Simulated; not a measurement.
Sn3Se: the effect of target pressure

The system is Sn3Se.

```
Sn Se
1.0
     0.00000    3.73314    3.73314
     3.73314    0.00000    3.73314
     3.73314    3.73314    0.00000
Sn Se
3 1
Direct
  0.50000 0.50000 0.50000
  0.75000 0.75000 0.75000
  0.25000 0.25000 0.25000
  0.00000 0.00000 0.00000
```

The cell comes from a database or a generator and needn't be the stable form of this composition.

Alike in all runs:

```yaml
Program: an electronic-structure code
Task: relaxation of cell and atoms
Functional: PBEsol
Potentials_or_basis: built-in PAW
Cutoff: "420 eV (not typed: the program's choice for these potentials)"
k_mesh: 6 × 6 × 6
Occupations: fermi-dirac, width 0.05 eV
Spin: no spin polarisation
```

Each run relaxes the cell or the atoms first.

```csv
target pressure,relaxed volume (Å³/atom)
0 GPa,24.43
2 GPa,?
5 GPa,22.75
10 GPa,21.54
20 GPa,19.87
30 GPa,18.71
```

Q: What does the run with target pressure 2 GPa give?

A: Relaxed volume 23.68 Å³/atom.

Worked out: In Murnaghan's law V^(-B') rises as a straight line in P. The other rows fit best with B' = 4.3, V0 = 24.43 Å³/atom and B0 = 60 GPa, which gives 23.68 Å³/atom at 2 GPa, against the run's 23.68.

Caveats: the plane-wave basis is chosen anew once the cell has moved, so the energies of steps on either side of that aren't comparable; the PAW data sets come from PBE, with cores solved anew for the run's functional, which leaves a small shift of forces and pressure; the volume moved by over 15 % (some runs).

Cost: 6 timed runs behind this (PBEsol cell relaxation; inputs of 4 atoms) needed 9.1 to 11 s of wall time each (median 10 s), on 2 threads of Arm Neoverse V2. Launch command: `dft run input.yaml --threads 2 --pin off --max-ram 5632MiB --backend cpu --events-out ev --progress --plain --runs-dir out`. The hosts were shared, so the times are rough. The program was a development build.
